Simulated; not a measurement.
A first try at a formation energy from the elements of BaScO3 and its elements, using the program, Python API.

The script, `formation_basco3.py`:
```python
from collections import Counter
import warnings

import dft as az
import numpy as np
import pandas as pd

PHASES = {
    "BaScO3": (
        [[4.219697, 0.0, 0.0], [0.0, 4.219697, 0.0], [0.0, 0.0, 4.219697]],
        [
            ("Ba", [0.0, 0.0, 0.0]),
            ("Sc", [0.5, 0.5, 0.5]),
            ("O", [0.5, 0.5, 0.0]),
            ("O", [0.5, 0.0, 0.5]),
            ("O", [0.0, 0.5, 0.5]),
        ],
    ),
    "Ba": (
        [[-2.5065, 2.5065, 2.5065], [2.5065, -2.5065, 2.5065], [2.5065, 2.5065, -2.5065]],
        [
            ("Ba", [0.0, 0.0, 0.0]),
        ],
    ),
    "Sc": (
        [[3.309, 0.0, 0.0], [-1.6545, 2.86567806, 0.0], [0.0, 0.0, 5.2733]],
        [
            ("Sc", [1 / 3, 2 / 3, 0.25]),
            ("Sc", [2 / 3, 1 / 3, 0.75]),
        ],
    ),
    "O2": (
        [[9.0, 0.0, 0.0], [0.0, 9.5, 0.0], [0.0, 0.0, 10.0]],
        [
            ("O", [0.5, 0.5, 0.4385]),
            ("O", [0.5, 0.5, 0.5615]),
        ],
    ),
}


def build(vectors, sites):
    crystal = az.Crystal(lattice=az.Lattice.of(vectors))
    for symbol, position in sites:
        crystal = crystal.atom(symbol, position)
    return crystal

POLARISED = {"O2"}

GASES = {"O2"}


def compute(name, crystal):
    calc = (
        crystal.calculation()
        .functional(az.Functional.LDA)
        .basis(420)
        .kpoints(spacing=0.27)
        .occupations("fermi_dirac", width=0.02)
        .mixing("anderson", beta=1.9, ndim=2)
        .scf(max_iterations=60)
        .stress()
    )
    if name in POLARISED:
        calc = calc.spin("collinear")
    if name in GASES:
        return calc.kpoints(1, 1, 1).relax(force_tolerance=0.03, max_steps=30).run()
    calc = calc.relax(force_tolerance=0.03, max_steps=30, cell=True)
    return calc.run()


def counts(outcome):
    return Counter(site.symbol for site in outcome.lattice.sites)

def formation_energy(outcome, mu):
    n = counts(outcome)
    return (outcome.report["energy_sigma0_ev"] - sum(k * mu[element] for element, k in n.items())) / sum(n.values())


def volume_per_atom(outcome):
    return abs(np.linalg.det(outcome.lattice.cell_ang)) / len(outcome.lattice.sites)


def main() -> None:
    warnings.simplefilter("ignore", az.DeckWarning)

    phases = {name: build(*cell) for name, cell in PHASES.items()}
    phases["O2"] = phases["O2"].moments(O=1.0)

    done = {}
    for name, crystal in phases.items():
        done[name] = compute(name, crystal)
        print(f"{name}: {done[name].report['energy_sigma0_ev']:.4f} eV, {len(done[name].lattice.sites)} atoms")

    references = {"Ba": "Ba", "Sc": "Sc", "O": "O2"}
    mu = {element: done[name].report["energy_sigma0_ev"] / len(done[name].lattice.sites) for element, name in references.items()}

    target = done["BaScO3"]
    heat = formation_energy(target, mu)
    rows = [(name, len(o.lattice.sites), volume_per_atom(o), formation_energy(o, mu)) for name, o in done.items()]
    print(pd.DataFrame(rows, columns=["phase", "atoms", "V (A^3/atom)", "E_form (eV/atom)"]).round(4).to_string(index=False))


if __name__ == "__main__":
    main()
```

Output of `python formation_basco3.py`:
```text
Traceback (most recent call last):
  File "formation_basco3.py", line 105, in <module>
    main()
    ~~~~^^
  File "formation_basco3.py", line 92, in main
    done[name] = compute(name, crystal)
                 ~~~~~~~^^^^^^^^^^^^^^^
  File "formation_basco3.py", line 69, in compute
    return calc.run()
           ~~~~~~~~^^
  ...
dft.RefusalError: invalid value for `scf.mixing.beta`: must be finite and in (0, 1]; got 1.9
```
(Library frames cut from the traceback.)

Why does it end like this?

The fault: the mixing step is too large. Mended:

```diff
--- before
+++ after
@@ -57,6 +57,5 @@
         .basis(420)
+        .scf(max_iterations=60)
         .kpoints(spacing=0.27)
         .occupations("fermi_dirac", width=0.02)
-        .mixing("anderson", beta=1.9, ndim=2)
-        .scf(max_iterations=60)
         .stress()
```

With that change:

```console
$ python formation_basco3.py
BaScO3: -9541.3592 eV, 5 atoms
Ba: -5779.5688 eV, 1 atoms
Sc: -4178.0252 eV, 2 atoms
O2: -1104.7033 eV, 2 atoms
 phase  atoms  V (A^3/atom)  E_form (eV/atom)
BaScO3      5       13.7796           -3.1446
    Ba      1       54.6539            0.0000
    Sc      2       22.5416            0.0000
    O2      2      427.5000            0.0000
```

Notes:
- Total energies depend on the potentials; only differences at equal settings carry meaning.
- The magnetic order follows from the starting moments and needn't be the lowest.
- For the metals among these phases the mesh is modest: differences between phases can be off by up to 40 meV an atom.
- The program warned that this SCF threshold is loose for forces or stresses.
- The cells come from databases of deposited and of computed structures, and not all need be stable phases.
- The compound is the structure given, not necessarily its lowest; energies are at zero temperature, with no correction for gases. Magnetic phases start from parallel moments and may not end in their lowest magnetic state. A semilocal functional's error on such energies is often 0.05 to 0.1 eV an atom, and 0.1 to 0.3 eV against gases such as O2 or F2.
- The script silences the warnings on its input, which a real study should read.
- Hardware and time: 32 s on 1 thread of Arm Neoverse V2 (shared host), peak memory 0.71 GiB.

(Lines on the test bed's own set-up are left out of the output.)
